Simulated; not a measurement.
# CdTe: response to strain, part 2 of 2

CdTe is deformed so: equal xy, yz and zx engineering shear strains of -1 %. What stress and forces result, by LAPW, PAW and all-electron datasets made for the crystal?

DFT PBEsol; a Materials Project cell. «Crystal datasets» are all-electron PAW datasets made for this crystal. Earlier steps stand in the parts before.

**4. PAW with frozen cores**

Contents of input.yaml:

```yaml
crystal:
  lattice:
    - [4.6246684451, -0.0231233422, -0.0231233422]
    - [-2.3323596243, 4.0166420286, -0.0084637307]
    - [-0.05249988, -0.05249988, 10.499976]
  atoms:
    - { symbol: Cd, position: [0.0, 0.493627, 0.6666666667] }
    - { symbol: Cd, position: [0.506373, 0.506373, 0.0] }
    - { symbol: Cd, position: [0.493627, 0.0, 0.3333333333] }
    - { symbol: Te, position: [0.0, 0.497123, 0.1666666667] }
    - { symbol: Te, position: [0.502877, 0.502877, 0.5] }
    - { symbol: Te, position: [0.497123, 0.0, 0.8333333333] }
kpoints:
  mp_grid: { grid: [9, 9, 4] }
scf:
  occupations: { method: fermi_dirac, width: 0.03 }
hamiltonian:
  xc: pbesol
  pseudopotentials: { kind: paw }
output:
  forces: true
  stress: true
  eigenvalues: true
  efg: { contact_densities: true }
```

The run is started by

```bash
$ dft run input.yaml --threads 2 --pin off --max-ram 8192MiB --backend cpu --events-out ev --progress --plain --runs-dir out
```

What it wrote:

```text
Cd, Te: output.efg is read without spin–orbit coupling, which moves field gradients at and beside such atoms by some per cent and up to a factor of two; PAW files take it under magnetization.noncollinear and magnetization.spin_orbit
Engine: dft
Pseudopotentials: kind: paw
Pseudopotential: Cd, paw, valence charge 20, recommended cutoff 420 eV (normal)
Pseudopotential: Te, paw, valence charge 16, recommended cutoff 420 eV (normal)
Functional definition: PBEsol
  exchange = pbesol_x
  correlation = pbesol_c
Crystal: 6 atoms, lattice volume = 194.468 Å³
Basis set: ecut = 420 eV, 3799 PW (Γ), exchange–correlation on 64×64×144 points (8 copies of the dense FFT grid, shifted against one another)
Bands: 65, of which v1, the nominal top of the filled ones, is band 54 counted from 1 (53 counted from 0)
Symmetry: 1 space group operations
Space group: P1 (ITA 1), of the structure as read, at distance tolerance 5.8e-5 Å
k-points: 163 of 324 (time reversal used)
Non-local potential: Cd, projectors of the file, l = 0: 3, l = 1: 2, l = 2: 2, l = 3: 1
Non-local potential: Te, projectors of the file, l = 0: 2, l = 1: 2, l = 2: 2, l = 3: 2
PAW form: soft (Blöchl's): semilocal exchange-correlation on the pseudo side does not see the compensation charge
PAW frozen core: Cd, regenerated for the run's functional, and the local potential with it (the file was generated under x = pbe(κ = 0.804, μ = 0.2195149727645171), c = pbe(β = 0.06672455060314922))
PAW frozen core: Te, regenerated for the run's functional, and the local potential with it (the file was generated under x = pbe(κ = 0.804, μ = 0.2195149727645171), c = pbe(β = 0.06672455060314922))
PAW one-centre angular grid: Cd, 590 points (default); XC on 64 Gauss nodes
PAW one-centre angular grid: Te, 590 points (default); XC on 64 Gauss nodes
Initial density: superposition of atomic densities (neutral atoms: chi_scale 0, normalization atom), corrected by the library's trained network
Initial wavefunctions: pseudopotential atomic-orbital guess
Functional: x = pbesol(κ = 0.804, μ = 0.12345679012345678), c = pbesol(β = 0.046)
SCF iter   1: F=—  HF=-45258.434924 eV  |F-HF|=—  |Δ(HF+E_count)|=         —  Δρ=3.76e-3  dr2=3.10e-2  ethr=1.77e-3  ⟨swp⟩=7.1  Hψ=40518  notcnv=0  defer=108
preconditioner: auto → Resta (q_TF=auto, 2.474 Å⁻¹)  ε∞=4.3  [insulator: Δε(μ)=0.844 eV  Ē_g=10.831 eV  σ=0.030 eV  W_gap=0.72  n_scr=50 (ndim 8)  ℏωp=19.6 eV  f_vac=0.061  D(μ)=0.18/eV (n_scr^D=0)  ε∞_Penn≈4.3]
SCF iter   2: F=—  HF=-45258.426011 eV  |F-HF|=—  |Δ(HF+E_count)|=   8.91e-3  Δρ=1.50e-3  dr2=6.69e-3  ethr=2.87e-5  ⟨swp⟩=2.0  Hψ=17747  notcnv=0  defer=674
SCF iter   3: F=—  HF=-45258.424834 eV  |F-HF|=—  |Δ(HF+E_count)|=   1.18e-3  Δρ=3.79e-4  dr2=3.52e-4  ethr=6.20e-6  ⟨swp⟩=2.0  Hψ=14283  notcnv=0  defer=348
automatic band count: iteration 3 solves 63 bands in place of 65: the levels show a gap, and the empty bands left out lie too high to hold charge; the band table lists the bands solved (type scf.n_extra_bands for more)
SCF iter   4: F=—  HF=-45258.424893 eV  |F-HF|=—  |Δ(HF+E_count)|=   5.94e-5  Δρ=1.47e-4  dr2=5.21e-5  ethr=3.26e-7  ⟨swp⟩=2.2  Hψ=16790  notcnv=0  defer=348
SCF iter   5: F=—  HF=-45258.425046 eV  |F-HF|=—  |Δ(HF+E_count)|=   1.53e-4  Δρ=4.55e-5  dr2=4.67e-6  ethr=4.83e-8  ⟨swp⟩=2.0  Hψ=14323  notcnv=0  defer=348
SCF iter   6: F=—  HF=-45258.425051 eV  |F-HF|=—  |Δ(HF+E_count)|=   4.18e-6  Δρ=1.34e-5  dr2=2.80e-7  ethr=4.32e-9  ⟨swp⟩=2.0  Hψ=14323  notcnv=0  defer=348
SCF iter   7: F=-45258.425051 eV  HF=-45258.425051 eV  |F-HF|=2.60e-9  |Δ(HF+E_count)|=   4.82e-8  Δρ=2.81e-6  dr2=1.40e-8  ethr=9.26e-11  ⟨swp⟩=10.1  Hψ=42696  notcnv=0
SCF 1 converged in 7 iterations: F = -45258.425051 eV  dr2 = 1.40e-8
SCF converged after 7 iterations
Free energy (F): -45258.425051 eV
Harris-Foulkes:  -45258.425051 eV  (|F-HF|=2.60e-9)
Internal energy: -45258.424465 eV  (E = F + TS)
E sigma→0 (E₀):  -45258.424758 eV
Entropy (-TS):   -0.000585 eV (-0.098 meV/atom)
Fermi energy:    8.089975 eV
--- Per-component energies (eV) ---
  E_band       = -2310.627079
  E_kinetic    = 2053.509780
  E_local      = -15253.203456  (includes V_loc(G=0)·N_el)
  E_nonlocal   = -813.458903
  E_hartree    = 7718.491733
  E_xc         = -893.455308
  E_vxc        = -971.642594  (∫ρ·V_xc dr)
  E_paw        = -25797.340692  (= ΣΔE_a)
  E_vpaw       = -2762.830628  (= ΣTr[D̂ρ^β])
  E_aug_tail   = -0.000494  (compensation charges beyond the density's cutoff)
  E_ewald      = -12275.117449
  E_core_change = 2.150325  (= ΣΔE_core)
  E_smearing   = -0.000585  (= −TS)
  E_closure    = 0.000000  (closes the sum)
  Σ components = -45258.425051   (vs F -45258.425051, Δ=0.00e0)
--- Forces (eV/Å), atoms counted from 1 ---
  atom   1  Cd    -0.01100264    -0.01889762    -0.02293491
  atom   2  Cd    -0.05781709     0.02534078    -0.02137639
  atom   3  Cd     0.01481088     0.05032206     0.04444508
  atom   4  Te     0.01870907    -0.04361409    -0.02187987
  atom   5  Te    -0.01824583    -0.01968825    -0.01613462
  atom   6  Te     0.05354467     0.00653803     0.03788066
  max |Σ_I F_I| component: 9.44e-7 eV/Å
--- Stress (GPa, compression-positive) ---
       -2.563865       0.211145       0.249538
        0.211145      -2.549360       0.254117
        0.249538       0.254117      -2.882869
  P = ⅓ Tr σ = -2.6654 GPa (-26.654 kbar)
--- PAW observables at the nuclei: V_zz in 10²¹ V/m², potentials from the cell's mean, atoms counted from 1 ---
  atom   1  Cd V_zz =    +6.627751   η = 0.4840   by run symmetry: allowed
            electrostatic potential = -7704.787366 V   contact ρ = 1034393.803124 e/Å³
  atom   2  Cd V_zz =    +6.832069   η = 0.5428   by run symmetry: allowed
            electrostatic potential = -7704.767802 V   contact ρ = 1034393.657013 e/Å³
  atom   3  Cd V_zz =    +6.761546   η = 0.5938   by run symmetry: allowed
            electrostatic potential = -7704.777541 V   contact ρ = 1034393.819325 e/Å³
  atom   4  Te V_zz =   -13.330956   η = 0.6028   by run symmetry: allowed
            electrostatic potential = -8646.865147 V   contact ρ = 1466649.957972 e/Å³
  atom   5  Te V_zz =   -14.130449   η = 0.6377   by run symmetry: allowed
            electrostatic potential = -8646.885053 V   contact ρ = 1466650.133319 e/Å³
  atom   6  Te V_zz =   -13.758458   η = 0.6162   by run symmetry: allowed
            electrostatic potential = -8646.874670 V   contact ρ = 1466650.032676 e/Å³
--- Band table (eV; the first three rows and the last of 163) ---
  k-point 0: bands = ["-94.0720", "-94.0643", "-94.0555", "-55.1758", "-55.1673", "-55.1600", "-55.1579", "-55.1579", "-55.1523", "-55.1509", "-55.1445", "-55.1418", "-28.0700", "-28.0635", "-28.0589", "-28.0530", "-28.0474", "-28.0418", "-28.0323", "-28.0204", "-28.0136", "-28.0085", "-28.0059", "-28.0018", "-27.9939", "-27.9890", "-27.9813", "-3.2457", "-2.6608", "-2.6413", "-0.3191", "-0.3118", "-0.1754", "-0.1685", "-0.1586", "-0.1188", "-0.1073", "-0.0828", "-0.0753", "-0.0740", "-0.0631", "-0.0575", "-0.0119", "0.0796", "0.0813", "4.2042", "4.2306", "6.2645", "7.4909", "7.5154", "7.5180", "7.5552", "7.7053", "7.9794", "8.0198", "10.4141", "10.4682", "12.0294", "12.0463", "12.8212", "12.8661", "13.9635", "14.2232"]
  k-point 1: bands = ["-94.0720", "-94.0643", "-94.0555", "-55.1758", "-55.1673", "-55.1600", "-55.1579", "-55.1579", "-55.1523", "-55.1509", "-55.1445", "-55.1418", "-28.0700", "-28.0635", "-28.0589", "-28.0530", "-28.0474", "-28.0418", "-28.0323", "-28.0204", "-28.0136", "-28.0085", "-28.0059", "-28.0018", "-27.9939", "-27.9890", "-27.9813", "-3.1985", "-2.8665", "-2.4792", "-0.3590", "-0.2535", "-0.1830", "-0.1710", "-0.1545", "-0.1378", "-0.1046", "-0.0884", "-0.0842", "-0.0742", "-0.0710", "-0.0375", "-0.0064", "0.0373", "0.1376", "3.6397", "5.0358", "6.3614", "6.9976", "7.0497", "7.5005", "7.5760", "7.6849", "7.9045", "8.9204", "10.1868", "10.5463", "11.6327", "12.6282", "12.6781", "13.3867", "13.5169", "13.9389"]
  k-point 2: bands = ["-94.0720", "-94.0643", "-94.0555", "-55.1758", "-55.1673", "-55.1600", "-55.1579", "-55.1579", "-55.1523", "-55.1509", "-55.1445", "-55.1418", "-28.0700", "-28.0635", "-28.0589", "-28.0530", "-28.0474", "-28.0418", "-28.0323", "-28.0204", "-28.0136", "-28.0085", "-28.0059", "-28.0018", "-27.9939", "-27.9890", "-27.9813", "-3.0751", "-3.0525", "-2.4131", "-0.3745", "-0.1925", "-0.1904", "-0.1832", "-0.1661", "-0.1607", "-0.0996", "-0.0952", "-0.0856", "-0.0782", "-0.0691", "-0.0293", "0.0070", "0.0128", "0.1683", "3.4258", "5.9791", "5.9988", "6.6385", "6.6393", "7.5020", "7.6213", "7.6379", "8.0615", "9.6706", "9.6909", "10.5759", "11.4896", "12.8237", "12.9173", "13.4149", "13.4507", "14.0728"]
  k-point 162: bands = ["-94.0720", "-94.0643", "-94.0555", "-55.1758", "-55.1674", "-55.1600", "-55.1579", "-55.1579", "-55.1523", "-55.1509", "-55.1445", "-55.1418", "-28.0701", "-28.0631", "-28.0590", "-28.0528", "-28.0476", "-28.0415", "-28.0319", "-28.0202", "-28.0136", "-28.0083", "-28.0059", "-28.0019", "-27.9935", "-27.9892", "-27.9810", "-2.7368", "-2.6081", "-2.5183", "-0.2607", "-0.2161", "-0.1944", "-0.1392", "-0.1178", "-0.1015", "-0.0856", "-0.0712", "-0.0575", "-0.0490", "-0.0302", "-0.0170", "0.1219", "0.2456", "0.4116", "3.5798", "3.9586", "4.6969", "5.4773", "5.9524", "6.3852", "6.6912", "6.9927", "7.1926", "9.7543", "10.1956", "10.6359", "11.3843", "11.8629", "12.7244", "12.9486", "13.9012", "14.4002"]
```

It took 78 s on 2 threads of Arm Neoverse V1, shared host; peak memory 1.4 GiB.

This run gives: pressure -2.67 GPa; no gap; largest force 0.069 eV/Å; Vzz Cd1 6.63 (η = 0.48), Cd2 6.83 (η = 0.54), Cd3 6.76 (η = 0.59), Te4 -13.33 (η = 0.60) (10²¹ V/m²).

**5. All-electron PAW on datasets made for the crystal**

input.yaml, as its differences from that of step 4:

```diff
@@ -18,3 +18,3 @@
   xc: pbesol
-  pseudopotentials: { kind: paw }
+  pseudopotentials: { kind: all_electron, datasets: crystal }
 output:
```

The run is started by

```bash
$ dft run input.yaml --threads 2 --pin off --max-ram 8192MiB --backend cpu --events-out ev --progress --plain --runs-dir out
```

What it wrote:

```text
hamiltonian.pseudopotentials.datasets: crystal makes datasets for this crystal and solves the spheres of its atoms anew in each pass: cutoff 240.0 eV, the density's 960.0 eV; for an error of 0.50 meV an atom under PBE, 3.0 meV for the cell; an energy difference from a run of another recipe may be off by several times the error for the cell, under r2SCAN by more, where some 0.1 meV an atom stays at smaller errors; Cd in spheres of 1.376 Å, 12 of its electrons in bands, 8 on its site; Te in spheres of 1.376 Å, 6 of its electrons in bands, 10 on its site; only band paths and densities of states list, in semicore columns, the levels of the semicore shells that are solved separately: 4s of Cd, 4p of Cd, 4d of Te
Cd, Te: output.efg is read without spin–orbit coupling, which moves field gradients at and beside such atoms by some per cent and up to a factor of two; PAW files take it under magnetization.noncollinear and magnetization.spin_orbit
Engine: dft
Pseudopotentials: kind: all_electron
Pseudopotential: Cd, paw, valence charge 20, recommended cutoff 240 eV (normal), Koelling and Harmon's equation, gaussian nucleus
Pseudopotential: Te, paw, valence charge 16, recommended cutoff 240 eV (normal), Koelling and Harmon's equation, gaussian nucleus
Functional definition: PBEsol
  exchange = pbesol_x
  correlation = pbesol_c
Crystal: 6 atoms, lattice volume = 194.468 Å³
Basis set: ecut = 240 eV, 1639 PW (Γ), exchange–correlation on 48×48×108 points (8 copies of the dense FFT grid, shifted against one another)
Bands: 33, of which v1, the nominal top of the filled ones, is band 27 counted from 1 (26 counted from 0)
Symmetry: 1 space group operations
Space group: P1 (ITA 1), of the structure as read, at distance tolerance 5.8e-5 Å
k-points: 163 of 324 (time reversal used)
Non-local potential: Cd, projectors of the file, l = 0: 1, l = 1: 1, l = 2: 2
Non-local potential: Te, projectors of the file, l = 0: 1, l = 1: 1
PAW form: soft (Blöchl's): semilocal exchange-correlation on the pseudo side does not see the compensation charge
PAW one-centre angular grid: Cd, 590 points (default); XC on its mesh's 1869 points in the sphere
PAW one-centre angular grid: Te, 110 points (default); XC on its mesh's 1857 points in the sphere
Initial density: superposition of atomic densities (neutral atoms: chi_scale 0, normalization atom)
Initial wavefunctions: pseudopotential atomic-orbital guess
Functional: x = pbesol(κ = 0.804, μ = 0.12345679012345678), c = pbesol(β = 0.046)
iter 1 solved again at ethr=4.52e-3 eV; its pass at ethr=1.00e-1 eV (dr2=2.44e0 eV) is discarded
SCF iter   1: F=—  HF=-1010915.536512 eV  |F-HF|=—  |Δ(HF+E_count)|=         —  Δρ=2.34e-2  dr2=2.38e0  ethr=4.52e-3  ⟨swp⟩=4.6  Hψ=28838  notcnv=0
preconditioner: auto → Resta (q_TF=auto, 2.204 Å⁻¹)  ε∞=5.7  [insulator: Δε(μ)=0.268 eV  Ē_g=9.055 eV  σ=0.030 eV  W_gap=0.98  n_scr=36 (ndim 8)  ℏωp=19.6 eV  f_vac=0.000  D(μ)=0.01/eV (n_scr^D=0)  ε∞_Penn≈5.7]
SCF iter   2: F=—  HF=-1010914.872229 eV  |F-HF|=—  |Δ(HF+E_count)|=   6.64e-1  Δρ=1.18e-2  dr2=4.77e-1  ethr=4.41e-3  ⟨swp⟩=3.1  Hψ=11412  notcnv=0  defer=12
preconditioner: auto → Kerker (q_TF=auto, 2.204 Å⁻¹)  [metal: Δε(μ)=0.049 eV  Ē_g=9.339 eV  σ=0.030 eV  W_gap=0.37  n_scr=36 (ndim 8)  ℏωp=19.6 eV  f_vac=0.000  D(μ)=0.13/eV (n_scr^D=0)]
iter 3 solved again at ethr=8.23e-5 eV; its pass at ethr=8.84e-4 eV (dr2=4.44e-2 eV) is discarded
SCF iter   3: F=—  HF=-1010914.745330 eV  |F-HF|=—  |Δ(HF+E_count)|=   1.27e-1  Δρ=4.08e-3  dr2=4.27e-2  ethr=8.23e-5  ⟨swp⟩=2.5  Hψ=24841  notcnv=0  defer=39
SCF iter   4: F=—  HF=-1010914.735083 eV  |F-HF|=—  |Δ(HF+E_count)|=   1.02e-2  Δρ=1.82e-3  dr2=4.49e-3  ethr=7.91e-5  ⟨swp⟩=3.4  Hψ=13741  notcnv=0  defer=44
SCF iter   5: F=—  HF=-1010914.741077 eV  |F-HF|=—  |Δ(HF+E_count)|=   5.99e-3  Δρ=6.22e-4  dr2=6.48e-4  ethr=8.31e-6  ⟨swp⟩=3.0  Hψ=10355  notcnv=0  defer=4
SCF iter   6: F=—  HF=-1010914.741189 eV  |F-HF|=—  |Δ(HF+E_count)|=   1.12e-4  Δρ=3.15e-4  dr2=1.85e-4  ethr=1.20e-6  ⟨swp⟩=2.0  Hψ=11320  notcnv=0  defer=2
SCF iter   7: F=—  HF=-1010914.741220 eV  |F-HF|=—  |Δ(HF+E_count)|=   3.11e-5  Δρ=6.32e-5  dr2=7.11e-6  ethr=3.43e-7  ⟨swp⟩=2.4  Hψ=9901  notcnv=0
SCF iter   8: F=—  HF=-1010914.741232 eV  |F-HF|=—  |Δ(HF+E_count)|=   1.16e-5  Δρ=2.60e-5  dr2=1.76e-6  ethr=1.32e-8  ⟨swp⟩=3.0  Hψ=12285  notcnv=0
SCF iter   9: F=—  HF=-1010914.741232 eV  |F-HF|=—  |Δ(HF+E_count)|=   8.09e-8  Δρ=6.18e-6  dr2=1.66e-7  ethr=3.26e-9  ⟨swp⟩=3.0  Hψ=13217  notcnv=0
SCF iter  10: F=-1010914.741232 eV  HF=-1010914.741232 eV  |F-HF|=2.54e-8  |Δ(HF+E_count)|=   5.32e-8  Δρ=2.54e-6  dr2=4.23e-8  ethr=3.07e-10  ⟨swp⟩=3.0  Hψ=10477  notcnv=0
SCF 1 converged in 10 iterations: F = -1010914.741232 eV  dr2 = 4.23e-8
  Residual-converged pass: ⟨swp⟩=3.3  Hψ=13949  notcnv=0  max |occ|·‖R‖ = 6.7e-6 eV (tolerance 6.7e-6 eV)  dr2=4.11e-8  dr2_onsite=5.71e-9  max |Δocc| = 1.2e-10
SCF converged after 10 iterations
Free energy (F): -1010914.741232 eV
Harris-Foulkes:  -1010914.741232 eV  (|F-HF|=2.54e-8)
Internal energy: -1010914.740648 eV  (E = F + TS)
E sigma→0 (E₀):  -1010914.740940 eV
Entropy (-TS):   -0.000584 eV (-0.097 meV/atom)
Past the cutoff: the bands carry plane waves up to 1.75 times it, of which those up to 1.5 times it add -0.000310 eV an atom, each by itself; the spheres take 0.000462 eV an atom off the energy for waves past 1.75 times it
By the cutoff:   a pressure is off by up to 0.007 GPa (1.2 times the spheres' own share and the shells' term, over an atom's volume, and 0.004 GPa: a bound that held against runs at twice the plane waves)
Past the cutoffs: a stress includes 0.0015 GPa for waves and charges beyond them, in addition to the slope of what the spheres take
In the spheres:  the bands' charges fall short by 4.1e-6 e at most (sound up to 1e-3), those of shells solved beside the bands by 3.6e-7 e (sound up to 5e-4)
Fermi energy:    9.522957 eV
--- Per-component energies (eV) ---
  The terms above E_closure are by the made datasets' own strengths, without shells solved beside the bands.
--- Forces (eV/Å), atoms counted from 1 ---
  atom   1  Cd    -0.01097669    -0.01897176    -0.02292448
  atom   2  Cd    -0.05784007     0.02537902    -0.02135594
  atom   3  Cd     0.01481340     0.05035796     0.04441516
  atom   4  Te     0.01873621    -0.04368721    -0.02189509
  atom   5  Te    -0.01824315    -0.01963701    -0.01614387
  atom   6  Te     0.05351044     0.00655922     0.03790410
  max |Σ_I F_I| component: 2.23e-7 eV/Å
--- Stress (GPa, compression-positive) ---
       -2.555399       0.211017       0.249426
        0.211017      -2.540874       0.254014
        0.249426       0.254014      -2.872433
  P = ⅓ Tr σ = -2.6562 GPa (-26.562 kbar)
  It holds what live shells' own plane waves past their cutoff add
--- PAW observables at the nuclei: V_zz in 10²¹ V/m², potentials from the cell's mean, atoms counted from 1 ---
  atom   1  Cd V_zz =    +6.730164   η = 0.4844   by run symmetry: allowed
            electrostatic potential = -7702.823461 V   contact ρ = 1034364.079634 e/Å³
  atom   2  Cd V_zz =    +6.937703   η = 0.5433   by run symmetry: allowed
            electrostatic potential = -7702.804563 V   contact ρ = 1034363.937829 e/Å³
  atom   3  Cd V_zz =    +6.865910   η = 0.5948   by run symmetry: allowed
            electrostatic potential = -7702.813632 V   contact ρ = 1034364.096437 e/Å³
  atom   4  Te V_zz =   -13.176968   η = 0.5996   by run symmetry: allowed
            electrostatic potential = -8644.903450 V   contact ρ = 1466475.845803 e/Å³
  atom   5  Te V_zz =   -13.973329   η = 0.6350   by run symmetry: allowed
            electrostatic potential = -8644.924279 V   contact ρ = 1466476.021154 e/Å³
  atom   6  Te V_zz =   -13.601858   η = 0.6134   by run symmetry: allowed
            electrostatic potential = -8644.913516 V   contact ρ = 1466475.920586 e/Å³
--- Band table (eV; the first three rows and the last of 163) ---
  k-point 0: bands = ["-1.8128", "-1.2278", "-1.2084", "1.1105", "1.1177", "1.2546", "1.2613", "1.2711", "1.3105", "1.3228", "1.3472", "1.3544", "1.3560", "1.3670", "1.3724", "1.4183", "1.5098", "1.5115", "5.6368", "5.6632", "7.6976", "8.9228", "8.9482", "8.9512", "8.9865", "9.1367", "9.4124", "9.4525", "11.8466", "11.9008"]
  k-point 1: bands = ["-1.7656", "-1.4336", "-1.0462", "1.0706", "1.1760", "1.2467", "1.2591", "1.2754", "1.2916", "1.3255", "1.3417", "1.3456", "1.3553", "1.3590", "1.3928", "1.4238", "1.4675", "1.5678", "5.0723", "6.4684", "7.7945", "8.4304", "8.4829", "8.9318", "9.0073", "9.1163", "9.3379", "10.3533", "11.6196", "11.9786"]
  k-point 2: bands = ["-1.6421", "-1.6196", "-0.9801", "1.0552", "1.2371", "1.2390", "1.2463", "1.2641", "1.2694", "1.3305", "1.3348", "1.3439", "1.3512", "1.3609", "1.4010", "1.4373", "1.4430", "1.5985", "4.8584", "7.4118", "7.4315", "8.0717", "8.0724", "8.9332", "9.0526", "9.0692", "9.4950", "11.1036", "11.1239", "12.0080"]
  k-point 162: bands = ["-1.3039", "-1.1752", "-1.0855", "1.1690", "1.2137", "1.2354", "1.2907", "1.3122", "1.3287", "1.3444", "1.3588", "1.3722", "1.3807", "1.3993", "1.4130", "1.5521", "1.6756", "1.8416", "5.0126", "5.3912", "6.1293", "6.9097", "7.3846", "7.8171", "8.1236", "8.4246", "8.6252", "11.1870", "11.6282", "12.0687"]
```

It took 2 min on 2 threads of Arm Neoverse V1, shared host; peak memory 2.7 GiB.

This run gives: pressure -2.66 GPa; no gap; largest force 0.069 eV/Å; Vzz Cd1 6.73 (η = 0.48), Cd2 6.94 (η = 0.54), Cd3 6.87 (η = 0.59), Te4 -13.18 (η = 0.60) (10²¹ V/m²).

**6. Side by side**

Stress (GPa, compression positive):

```csv
method,xx,yy,zz,yz,xz,xy
LAPW,-2.56,-2.54,-2.87,0.25,0.25,0.21
PAW,-2.56,-2.55,-2.88,0.25,0.25,0.21
crystal datasets,-2.56,-2.54,-2.87,0.25,0.25,0.21
```

Forces (eV/Å):

```
atom  LAPW x  LAPW y  LAPW z   PAW x   PAW y   PAW z  crystal datasets x  crystal datasets y  crystal datasets z
 Cd1  -0.011  -0.019  -0.023  -0.011  -0.019  -0.023              -0.011              -0.019              -0.023
 Cd2  -0.058   0.025  -0.021  -0.058   0.025  -0.021              -0.058               0.025              -0.021
 Cd3   0.015   0.050   0.044   0.015   0.050   0.044               0.015               0.050               0.044
 Te4   0.019  -0.044  -0.022   0.019  -0.044  -0.022               0.019              -0.044              -0.022
 Te5  -0.018  -0.020  -0.016  -0.018  -0.020  -0.016              -0.018              -0.020              -0.016
 Te6   0.054   0.007   0.038   0.054   0.007   0.038               0.054               0.007               0.038
```

| method | pressure (GPa) | largest force (eV/Å) | Vzz Cd1 (10²¹ V/m²) | Vzz Cd2 (10²¹ V/m²) | Vzz Cd3 (10²¹ V/m²) | SCF cycles, by the record's count |
| --- | --- | --- | --- | --- | --- | --- |
| LAPW | -2.66 | 0.069 | – | – | – | 11 |
| PAW | -2.67 | 0.069 | 6.63 | 6.83 | 6.76 | 7 |
| crystal datasets | -2.66 | 0.069 | 6.73 | 6.94 | 6.87 | 10 |

**7. Results**

This closing draws on all 2 parts.

| quantity | value |
| --- | --- |
| pressure | LAPW -2.66, PAW -2.67, crystal datasets -2.66 GPa |
| largest shear or deviatoric stress (LAPW) | 0.25 GPa |

**Reading.** The largest part of the stress beyond the pressure is 0.25 GPa in size; the atoms are carried along and not relaxed. No run of the undeformed cell stands beside it, so pressure and stress hold what the given cell had before the change, as far as its symmetry allows. PAW: stress within 0.02 GPa of LAPW, forces within 1 meV/Å. Crystal datasets: stress within 0.01 GPa of LAPW, forces within 1 meV/Å. Spin-orbit coupling is left out, though the cell holds Te; in elements this heavy it can shift bands and gaps by tenths of an eV.
